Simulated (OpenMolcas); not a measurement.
# Ir⁴⁺ among point charges: CASSCF and CASPT2 levels and susceptibility

Aim: the splitting of the states of Ir⁴⁺ in the field of 3 point charges, its lowest levels with spin-orbit coupling and its magnetic susceptibility.

Program: OpenMolcas 26.06. Level of theory: state-averaged CASSCF and CASPT2, spin-orbit coupling by RASSI with atomic mean-field integrals. These are calculated values, not measurements, unless marked.

### 1 The atom as given

```
Species                           : Ir⁴⁺ (iridium, Z = 77, 73 electrons)
Basis                             : ANO-RCC-VDZP [7s6p4d2f], 59 functions
Scalar Hamiltonian                : DKH2, point nucleus
Inactive shells                   : 1s 2s 2p 3s 3p 3d 4s 4p 4d 4f 5s 5p
Active space                      : 5 electrons in 5 orbitals (5d)
Some configurations of this space : 5d5
Orbitals                          : optimised for each spin and parity, averaged over all roots
```

The outer shells:

5d5
```
5d [↑ ][↑ ][↑ ][↑ ][↑ ]
```

The ion sits among 3 point charges of -2 e arranged as a planar triangle (D3h), 2.42 Å from the ion.

The work runs as a chain of OpenMolcas steps in one folder; each step below is one input file. Labels, J, g values, rates, χT and fits are worked out afterwards by a script from the matrices that RASSI stores.

### 2 One- and two-electron integrals

a.inp

```
&GATEWAY
Coord
1

Ir 0.0 0.0 0.0
Basis=ANO-RCC-VDZP
Group=NoSym
NoMove
AngMom=0.0 0.0 0.0
AMFI
XField
3 Angstrom 0
2.420000 0.000000 0.000000 -2.000000
-1.210000 2.095781 0.000000 -2.000000
-1.210000 -2.095781 0.000000 -2.000000
&SEWARD
```

Run with:

```
> OMP_NUM_THREADS=1 MOLCAS_MEM=1689 MOLCAS_PROJECT=a pymolcas a.inp > a.log
```

Log:

```text
Basis set label: IR.ANO-RCC...7S6P4D2F.

      Electronic valence basis set:
      ------------------
      Associated Effective Charge  77.000000 au
      Associated Actual Charge     77.000000 au
      Nuclear Model: Point charge

      Shell  nPrim  nBasis  Cartesian Spherical Contaminant
         s      24       7        X
         p      21       6        X
         d      15       4                 X
         f      11       2                 X
                  Relativistic Douglas-Kroll-Hess integrals:
                    - DKH order of Hamiltonian: 2
                    - DKH order of Properties : 0
                  Atomic mean-field integrals
```

### 3 CASSCF: sextets, 1 root

a.inp

```
&RASSCF
FileOrb=start.orb
Symmetry=1
Spin=6
nActEl=5 0 0
Inactive=34
Ras2=5
CIRoot=1 1 1
SDav=1
CIMx=300
Iter=120 100
PrWF=0.3
OrbListing=Nothing
MaxOrb=0
>>> COPY $Project.JobIph JOB001
```

Run with:

```
> OMP_NUM_THREADS=1 MOLCAS_MEM=1689 MOLCAS_PROJECT=a pymolcas a.inp > a.log
```

start.orb holds the contracted functions of the basis, ordered by shell, or the orbitals of the step before.

Log:

```text
Wave function specifications:
      -----------------------------

      Number of closed shell electrons          68
      Number of electrons in active shells       5
      Max number of holes in RAS1 space          0
      Max nr of electrons in RAS3 space          0
      Number of inactive orbitals               34
      Number of active orbitals                  5
      Number of secondary orbitals              20
      Spin quantum number                      2.5
      State symmetry                             1
Orbital specifications:
      -----------------------

      Symmetry species                           1
                                                 a
      Frozen orbitals                            0
      Inactive orbitals                         34
      Active orbitals                            5
      RAS1 orbitals                              0
      RAS2 orbitals                              5
      RAS3 orbitals                              0
      Secondary orbitals                        20
      Deleted orbitals                           0
      Number of basis functions                 59
      Number of CSFs                             1
      Number of root(s) required                 1
      Iter CI   SX   CI       RASSCF       Energy    max ROT     max BLB   max BLB  Level Ln srch  Step   QN
          iter iter root      energy       change     param      element    value   shift minimum  type update
 Nr of preliminary CI iterations:   1
      Total energies have been shifted. Add               -17000.00 au
        1   1    8    1  -812.18897253    0.00E+00   2.04E-01*  35  48 1  3.71E-01*  0.00   0.00    SX    NO
        2   1    8    1  -812.54668269   -3.58E-01* -4.37E-02   34  47 1  1.50E-01*  0.00   0.00    SX    NO
        3   1    7    1  -812.56389497   -1.72E-02*  1.58E-02   27  56 1  4.75E-02*  0.00   0.00    SX    NO
        4   1    7    1  -812.56617448   -2.28E-03*  7.78E-03   34  47 1  2.18E-02*  0.00   0.00    SX    NO
        5   1    7    1  -812.56667280   -4.98E-04*  2.50E-03   27  56 1  1.02E-02*  0.00   0.67    QN   YES
        6   1    5    1  -812.56682545   -1.53E-04* -6.00E-05   27  56 1  1.89E-04*  0.00   1.02    QN   YES
        7   1    4    1  -812.56682549   -4.52E-08*  1.39E-05   34  44 1 -2.04E-05   0.00   1.04    QN   YES
        8   1    3    1  -812.56682549   -3.78E-10   2.52E-06   34  44 1 -2.84E-06   0.00   1.12    QN   YES
      Convergence after  8 iterations
        9   1    3    1  -812.56682549   -5.46E-11   2.52E-06   33  46 1 -9.35E-08   0.00   1.12    QN   YES
      Natural orbitals and occupation numbers for root  1
      sym 1:   1.000000   1.000000   1.000000   1.000000   1.000000
::    RASSCF root number  1 Total energy: -17812.56682549
```

### 4 CASSCF: quartets, 24 roots

a.inp

```
&RASSCF
FileOrb=start.orb
Symmetry=1
Spin=4
nActEl=5 0 0
Inactive=34
Ras2=5
CIRoot=24 24 1
SDav=24
CIMx=300
Iter=120 100
PrWF=0.3
OrbListing=Nothing
MaxOrb=0
>>> COPY $Project.JobIph JOB002
```

Run with:

```
> OMP_NUM_THREADS=1 MOLCAS_MEM=1689 MOLCAS_PROJECT=a pymolcas a.inp > a.log
```

Log, cut to the lines that bear on the results:

```text
[...]
      Number of active orbitals                  5
[...]
      Spin quantum number                      1.5
[...]
      Active orbitals                            5
[...]
      Number of CSFs                            24
      Number of root(s) required                24
[...]
      Convergence after  7 iterations
[...]
      Natural orbitals and occupation numbers for root  1
      sym 1:   0.684557   1.000000   1.315443   1.315443   0.684557
      Natural orbitals and occupation numbers for root  2
      sym 1:   0.684424   1.000000   1.315575   1.315576   0.684425
      Natural orbitals and occupation numbers for root  3
      sym 1:   0.455274   1.544732   1.000000   1.000000   0.999994
::    RASSCF root number  1 Total energy: -17812.45258053
::    RASSCF root number  2 Total energy: -17812.45248892
::    RASSCF root number  3 Total energy: -17812.45026492
[...]
::    RASSCF root number 21 Total energy: -17812.34475629
::    RASSCF root number 22 Total energy: -17812.34470981
::    RASSCF root number 23 Total energy: -17812.33448489
::    RASSCF root number 24 Total energy: -17812.33448489
```

### 5 Reference wave functions, doublets, 75 roots

a.inp

```
&RASSCF
FileOrb=start.orb
Symmetry=1
Spin=2
nActEl=5 0 0
Inactive=34
Ras2=5
CIRoot=75 75 1
SDav=75
CIMx=300
Iter=120 100
PrWF=0.3
OrbListing=Nothing
MaxOrb=0
>>> COPY $Project.JobIph JOB003
```

Run with:

```
> OMP_NUM_THREADS=1 MOLCAS_MEM=1689 MOLCAS_PROJECT=a pymolcas a.inp > a.log
```

Log, cut to the lines that bear on the results:

```text
[...]
      Number of active orbitals                  5
[...]
      Spin quantum number                      0.5
[...]
      Active orbitals                            5
[...]
      Number of CSFs                            75
      Number of root(s) required                75
[...]
      Convergence after  7 iterations
[...]
      Natural orbitals and occupation numbers for root  1
      sym 1:   0.753282   1.188262   1.116910   1.188263   0.753282
      Natural orbitals and occupation numbers for root  2
      sym 1:   0.760075   1.286932   0.905978   1.286936   0.760079
      Natural orbitals and occupation numbers for root  3
      sym 1:   0.759300   1.287480   0.906440   1.287478   0.759302
::    RASSCF root number  1 Total energy: -17812.39213629
::    RASSCF root number  2 Total energy: -17812.39201595
::    RASSCF root number  3 Total energy: -17812.39199445
[...]
::    RASSCF root number 27 Total energy: -17812.36176043
::    RASSCF root number 28 Total energy: -17812.36158656
::    RASSCF root number 29 Total energy: -17812.36156797
::    RASSCF root number 30 Total energy: -17812.35571448
```

### 6 RASSI: spin-orbit coupling between the states

a.inp

```
&RASSI
NrOfJobIphs=3 1 24 75
1
1 2 3 4 5 6 7 8 9 10 11 12 13 14 15 16 17 18 19 20 21 22 23 24
1 2 3 4 5 6 7 8 9 10 11 12 13 14 15 16 17 18 19 20 21 22 23 24 25 26 27
28 29 30 31 32 33 34 35 36 37 38 39 40 41 42 43 44 45 46 47 48 49 50 51
52 53 54 55 56 57 58 59 60 61 62 63 64 65 66 67 68 69 70 71 72 73 74 75
IphNames
JOB001
JOB002
JOB003
EJob
SpinOrbit
DIPRint=1.0
SOCoupling=1000.0
Subsets=2
Property=9
'ANGMOM' 1 'ANGMOM' 2 'ANGMOM' 3 'MLTPL  1' 1 'MLTPL  1' 2 'MLTPL  1' 3
'AMFI' 1 'AMFI' 2 'AMFI' 3
SOProperty=3
'ANGMOM' 1 'ANGMOM' 2 'ANGMOM' 3
```

Log:

```text
SPIN-FREE ENERGIES:
  (Shifted by EMIN (a.u.) =     -17812.5668254943)

 SF State       Relative EMIN(au)   Rel lowest level(eV)    D:o, cm**(-1)      L_eff

     1             0.0000000000        0.0000000000              0.0000         0.0
     2             0.1142449634        3.1087638259          25073.8712         3.9
     3             0.1143365771        3.1112567610          25093.9781         3.9
     4             0.1165605757        3.1717748474          25582.0894         3.8
     5             0.1165605780        3.1717749090          25582.0899         3.8
     6             0.1229064566        3.3444550626          26974.8493         3.1
     7             0.1229064579        3.3444550991          26974.8495         3.1
     8             0.1250657127        3.4032114147          27448.7512         4.0
     9             0.1250657127        3.4032114147          27448.7512         4.0
    10             0.1274821789        3.4689668104          27979.1042         4.0
    11             0.1275603323        3.4710934731          27996.2569         2.9
    12             0.1275603323        3.4710934731          27996.2569         2.9
    13             0.1474425376        4.0121158389          32359.8966         1.0
    14             0.1483173821        4.0359215720          32551.9028         2.4
    15             0.1483173833        4.0359216042          32551.9030         2.4
    16             0.1508018251        4.1035267089          33097.1750         2.0
    17             0.1682251585        4.5776397649          36921.1547         1.7
    18             0.1682251610        4.5776398329          36921.1552         1.7
    26             0.1746892064        4.7535354692          38339.8492         5.8
    27             0.1748095448        4.7568100441          38366.2604         5.8
    28             0.1748310464        4.7573951301          38370.9794         5.8
    29             0.1750048588        4.7621248073          38409.1269         5.9
    30             0.1750048595        4.7621248269          38409.1270         5.9
    31             0.1750314231        4.7628476593          38414.9571         5.8
    32             0.1750314250        4.7628477121          38414.9575         5.8
    33             0.1756512465        4.7797139135          38550.9926         5.8
    34             0.1756512465        4.7797139135          38550.9926         5.8
    35             0.1794955284        4.8843221528          39394.7149         5.9
    36             0.1794955284        4.8843221528          39394.7149         5.9
    37             0.1806959233        4.9169865621          39658.1712         6.0
    38             0.1806959463        4.9169871883          39658.1762         6.0
    39             0.1925222749        5.2387979831          42253.7553         3.3
    40             0.1925659769        5.2399871759          42263.3468         3.3
    41             0.1935887779        5.2678190075          42487.8257         3.5
    42             0.1935887793        5.2678190460          42487.8260         3.5
    43             0.1941583666        5.2833183076          42612.8359         2.6
    44             0.1941583699        5.2833183971          42612.8367         2.6
    45             0.1973301047        5.3696256981          43308.9520         3.6
    46             0.1985173591        5.4019325342          43569.5242         4.3
    47             0.1985173617        5.4019326045          43569.5248         4.3
Eigenvalues of complex Hamiltonian:
   -----------------------------------
  (Shifted by EMIN (a.u.) =     -17812.5668254943)

 SO State       Relative EMIN(au)   Rel lowest level(eV)    D:o, cm**(-1)     J-value

     1            -0.0196614869        0.0000000000              0.0000         2.5
     2            -0.0196614869        0.0000000000              0.0000         2.5
     3            -0.0188868987        0.0210776185            170.0025         2.1
     4            -0.0188868987        0.0210776185            170.0025         2.1
     5            -0.0176190840        0.0555766156            448.2556         1.2
     6            -0.0176190840        0.0555766156            448.2556         1.2
     7             0.0617849503        2.2162704607          17875.4268         2.5
     8             0.0617849503        2.2162704607          17875.4268         2.5
     9             0.0700024649        2.4398804246          19678.9628         2.4
    10             0.0700024649        2.4398804246          19678.9628         2.4
    11             0.0809607485        2.7380705144          22084.0280         2.7
    12             0.0809607485        2.7380705144          22084.0280         2.7
    13             0.0869190396        2.9002038743          23391.7218         2.7
    14             0.0869190396        2.9002038743          23391.7218         2.7
    15             0.0893423869        2.9661465125          23923.5850         3.4
    16             0.0893423869        2.9661465125          23923.5850         3.4
    17             0.0910430796        3.0124247201          24296.8439         2.6
    18             0.0910430796        3.0124247201          24296.8439         2.6
    19             0.0948115144        3.1149690541          25123.9198         3.9
    20             0.0948115144        3.1149690541          25123.9198         3.9
    21             0.0979123341        3.1993466562          25804.4710         2.9
    22             0.0979123341        3.1993466562          25804.4710         2.9
    23             0.1007569243        3.2767518981          26428.7864         3.3
    24             0.1007569243        3.2767518981          26428.7864         3.3
    25             0.1022553656        3.3175265644          26757.6563         2.6
    26             0.1022553656        3.3175265644          26757.6563         2.6
    27             0.1027164197        3.3300724845          26858.8459         3.5
    28             0.1027164197        3.3300724845          26858.8459         3.5
    29             0.1050119178        3.3925361718          27362.6496         4.1
    30             0.1050119178        3.3925361718          27362.6496         4.1
    31             0.1058802521        3.4161647516          27553.2269         4.0
    32             0.1058802521        3.4161647516          27553.2269         4.0
    33             0.1080308528        3.4746855772          28025.2292         4.0
    34             0.1080308528        3.4746855772          28025.2292         4.0
    35             0.1081971293        3.4792101912          28061.7227         1.5
    36             0.1081971293        3.4792101912          28061.7227         1.5
    37             0.1091955656        3.5063790283          28280.8541         1.9
    38             0.1091955656        3.5063790283          28280.8541         1.9
    39             0.1097298438        3.5209174775          28398.1146         4.4
    40             0.1097298438        3.5209174775          28398.1146         4.4
    41             0.1135854723        3.6258344734          29244.3273         4.5
Weights of the five most important spin-orbit-free states for each spin-orbit state.

 SO State  Total energy (au)           Spin-free states, spin, and weights
 -------------------------------------------------------------------------------------------------------
    1        -0.019661       1 2.5  0.8499   13 1.5  0.0718   11 1.5  0.0150   12 1.5  0.0150    6 1.5  0.0122
    2        -0.019661       1 2.5  0.8499   13 1.5  0.0718   11 1.5  0.0150   12 1.5  0.0150    6 1.5  0.0122
    3        -0.018887       1 2.5  0.8639   13 1.5  0.0480   17 1.5  0.0126   18 1.5  0.0126   12 1.5  0.0123
    4        -0.018887       1 2.5  0.8639   13 1.5  0.0480   17 1.5  0.0126   18 1.5  0.0126   12 1.5  0.0123
    5        -0.017619       1 2.5  0.8837   17 1.5  0.0275   18 1.5  0.0275   12 1.5  0.0133   11 1.5  0.0133
    6        -0.017619       1 2.5  0.8837   17 1.5  0.0275   18 1.5  0.0275   12 1.5  0.0133   11 1.5  0.0133
    7         0.061785       4 1.5  0.1119    5 1.5  0.1119   11 1.5  0.0824   12 1.5  0.0824    6 1.5  0.0731
    8         0.061785       4 1.5  0.1119    5 1.5  0.1119   11 1.5  0.0824   12 1.5  0.0824    6 1.5  0.0731
    9         0.070002       2 1.5  0.1948    3 1.5  0.1938   43 0.5  0.0682   44 0.5  0.0682   14 1.5  0.0652
   10         0.070002       2 1.5  0.1948    3 1.5  0.1938   43 0.5  0.0682   44 0.5  0.0682   14 1.5  0.0652
   11         0.080961       6 1.5  0.2485    7 1.5  0.2485    4 1.5  0.1204    5 1.5  0.1204   12 1.5  0.0562
   12         0.080961       6 1.5  0.2485    7 1.5  0.2485    4 1.5  0.1204    5 1.5  0.1204   12 1.5  0.0562
```

These steps: 26 s of run time, 1 thread of Arm Neoverse V1, shared host.

States without spin-orbit coupling:

| state | degeneracy | E (cm-1) | free-ion L (%) |
| --- | --- | --- | --- |
| 6A1 | 1 | 0 | S (100) |
| 4A2 | 1 | 25074 | G (89) |
| 4A1 | 1 | 25094 | G (89) |
| 4E | 2 | 25582 | G (82) |
| 4E | 2 | 26975 | G (52) |
| 4E | 2 | 27449 | G (100) |
| 4A1 | 1 | 27979 | G (99) |
| 4E | 2 | 27996 | G (45) |
| 4A2 | 1 | 32360 | P (100) |
| 4E | 2 | 32552 | D (78) |
| 4A1 | 1 | 33097 | D (99) |
| 4E | 2 | 36921 | P (52) |
| 2A1 | 1 | 38340 | I (92) |
| 2A1 | 1 | 38366 | I (86) |
| 2A2 | 1 | 38371 | I (86) |
| 2E | 2 | 38409 | I (93) |
| 2E | 2 | 38415 | I (90) |
| 2E | 2 | 38551 | I (84) |
| 2E | 2 | 39395 | I (96) |
| doublet | 2 | 39658 | I (100) |
| 2A1 | 1 | 42254 | F (84) |
| 2A2 | 1 | 42263 | F (84) |
| 2E | 2 | 42488 | F (40) |
| 2E | 2 | 42613 | D (65) |

With spin-orbit coupling:

```tsv
E (cm-1)	Degeneracy	Label	2S+1	g
0.0	2	E1/2	6	1.94 5.80 5.80
170.0	2	E3/2	6	0.00 0.00 5.82
448.3	2	E1/2	6	0.00 0.00 9.75
17875	2	E1/2	4	0.67 3.38 3.38
19679	2	E3/2	4	0.00 0.00 1.94
22084	2	E1/2	4	1.74 3.58 3.58
23392	2	E1/2	4	0.03 0.03 4.32
23924	2	E3/2	4	0.00 0.00 2.62
24297	2	E1/2	4	0.05 0.05 4.19
25124	2	E1/2	4	0.08 0.08 7.76
25804	2	E1/2	4	0.26 0.26 1.71
26429	2	E3/2	4	0.00 0.00 10.92
26758	2	E3/2	4	0.00 0.00 3.60
26859	2	E1/2	4	0.01 0.01 5.80
27363	2	E3/2	4	0.00 0.00 3.75
27553	2	E1/2	4	1.12 1.12 1.20
28025	2	E1/2	4	0.38 2.58 2.58
28062	2	E1/2	4	0.00 0.00 7.00
28281	2	E1/2	4	0.00 0.00 13.55
28398	2	E1/2	4	1.66 1.66 1.87
29244	2	E3/2	4	0.00 0.00 5.39
29514	2	E1/2	4	0.00 0.00 9.35
29780	2	E1/2	4	0.00 0.00 7.67
30757	2	E1/2	4	0.00 0.00 5.26
```

The table of states holds 24 of 66 computed; the rest, higher up, is left out. Labels of spin-orbit levels are those of the rotation subgroup (D3 for D3h). Principal g values are given for doublets only; a zero marks a field direction without first-order Zeeman splitting.

Powder χT (cm³ K/mol): 2.25 at 2 K, 2.30 at 5 K, 2.37 at 10 K, 2.53 at 20 K, 2.97 at 50 K, 3.46 at 100 K, 3.71 at 150 K, 3.84 at 200 K, 3.91 at 250 K, 3.96 at 300 K.

Orbitals of the lowest block (energies include the constant potential of the surroundings):

| shell | space | energy (hartree) | mean occupation | ⟨r²⟩ (bohr²) |
| --- | --- | --- | --- | --- |
| 1s | inactive | -2806.6420 | 2.000 | 0.000388 |
| 2s | inactive | -497.0962 | 2.000 | 0.00633 |
| 2p | inactive | -433.9638 | 6.000 | 0.00529 |
| 3s | inactive | -119.0087 | 2.000 | 0.0413 |
| 3p | inactive | -100.1036 | 6.000 | 0.0421 |
| 3d | inactive | -78.2835 | 10.000 | 0.0352 |
| 4s | inactive | -26.9910 | 2.000 | 0.203 |
| 4p | inactive | -20.6453 | 6.000 | 0.229 |
| 4d | inactive | -12.4975 | 10.000 | 0.264 |
| 4f | inactive | -3.4367 | 14.000 | 0.341 |
| 5s | inactive | -4.6200 | 2.000 | 1.10 |
| 5p | inactive | -2.8360 | 6.000 | 1.42 |
| 5d | RAS2 |  | 5.000 | 2.50 |

(Part 1 of 2 ends here.)
